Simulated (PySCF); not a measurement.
# 2,2-difluorocyclohexanone (C₆H₈F₂O): NMR shifts

Wanted: the NMR shifts of 2,2-difluorocyclohexanone (C₆H₈F₂O) (`O=C1CCCCC1(F)F`), by calculation.

Programs: PySCF 2.14.0, with density-fitted response routines of our own. Each step states its level of theory. These are calculated values for one molecule in the gas phase, unless marked as measured. Atoms are numbered from 0 throughout.

**1. The molecule as given**

17 atoms, charge 0, multiplicity 1; geometry from: GFN2-xTB.

Bonds of the start (Å): O0–C1 1.20, C1–C2 1.50, C2–C3 1.54, C3–C4 1.53, C4–C5 1.53, C5–C6 1.53, C6–F7 1.37, C6–F8 1.36, C6–C1 1.54, C2–H9 1.09, C2–H10 1.09, C3–H11 1.09, C3–H12 1.09, C4–H13 1.09, C4–H14 1.09, C5–H15 1.09, C5–H16 1.09.

**2. Shielding tensors: PBE0/pcSseg-1**

The job: settings as JSON, then the geometry in Å.

```
{"job": {"kind": "nmr", "xc": "PBE0", "basis": "pcSseg-1"}, "charge": 0, "multiplicity": 1}
O     -0.705080     1.806290     1.794707
C     -0.450920     1.245903     0.767308
C      0.873231     1.258728     0.057334
C      1.434644    -0.170691     0.038010
C      0.464757    -1.121952    -0.655076
C     -0.894460    -1.112188     0.039877
C     -1.451489     0.309207     0.062908
F     -1.669941     0.746195    -1.216674
F     -2.667338     0.341573     0.663641
H      1.552673     1.939510     0.570343
H      0.720713     1.603261    -0.967682
H      2.393272    -0.169841    -0.482136
H      1.608319    -0.501316     1.064366
H      0.865378    -2.136360    -0.643697
H      0.336795    -0.821162    -1.696973
H     -0.809003    -1.451351     1.073796
H     -1.608549    -1.753776    -0.479961
```

Method: GIAO PBE0/pcSseg-1 NMR shielding, non-relativistic, gas phase.

What will the session give for the following? ¹³C shifts against TMS (PBE0/pcSseg-1); ¹H shifts against TMS (PBE0/pcSseg-1, means over atoms taken as alike); ¹⁷O shifts against H2O (PBE0/pcSseg-1); ¹⁹F shifts against CFCl3 (PBE0/pcSseg-1, means over atoms taken as alike). Wanted: ¹³C shifts against TMS; ¹H shifts against TMS; ¹⁷O shifts against H2O; ¹⁹F shifts against CFCl3.

As calculated:

```
                                                                 quantity                                     value
                                   ¹³C shifts against TMS (PBE0/pcSseg-1)  206.8, 124.2, 43.9, 43.2, 32.5, 26.2 ppm
   ¹H shifts against TMS (PBE0/pcSseg-1, means over atoms taken as alike)                2.65, 2.19, 1.89, 1.85 ppm
                                   ¹⁷O shifts against H2O (PBE0/pcSseg-1)                                 666.2 ppm
¹⁹F shifts against CFCl3 (PBE0/pcSseg-1, means over atoms taken as alike)                                -133.6 ppm
                                 measured, and computed on the same scale                   F7 δ -111.0, -133.6 ppm
```

In words: C1 (ketone carbonyl carbon) lies farthest downfield among carbon, at 206.8 ppm; the double bond to the heteroatom, with no lone-pair donor beside it, deshields it most. H9, H10 (mean) (hydrogen on an sp3 CH2 α to a carbonyl) lies farthest downfield among hydrogen, at 2.65 ppm; α to C=O. At PBE0/pcSseg-1: The widest tensor belongs to O0: span 1306 ppm, with a paramagnetic part of -726 ppm. The one measured ¹⁹F shift is missed by -22.6 ppm (computed less measured, unscaled). Vibration, temperature and solvent are missing from the calculation, and it holds one conformer, so part of the miss against the measured shifts is not the functional's.

**Sources of the measured values.**

G. Saielli, R. Bini, A. Bagno, Computational 19F NMR. 2. Organic compounds, RSC Adv. 2014, ESI (exp. from Berger-Braun-Kalinowski 1994 and Everett 1995) reports: ¹⁹F shift of F7, F8 against CFCl3 (phase not stated) -111 ppm.

The PBE0/pcSseg-1 NMR shielding run behind this (17 atoms in its input) took 26 s of wall time on one thread (processor not recorded).
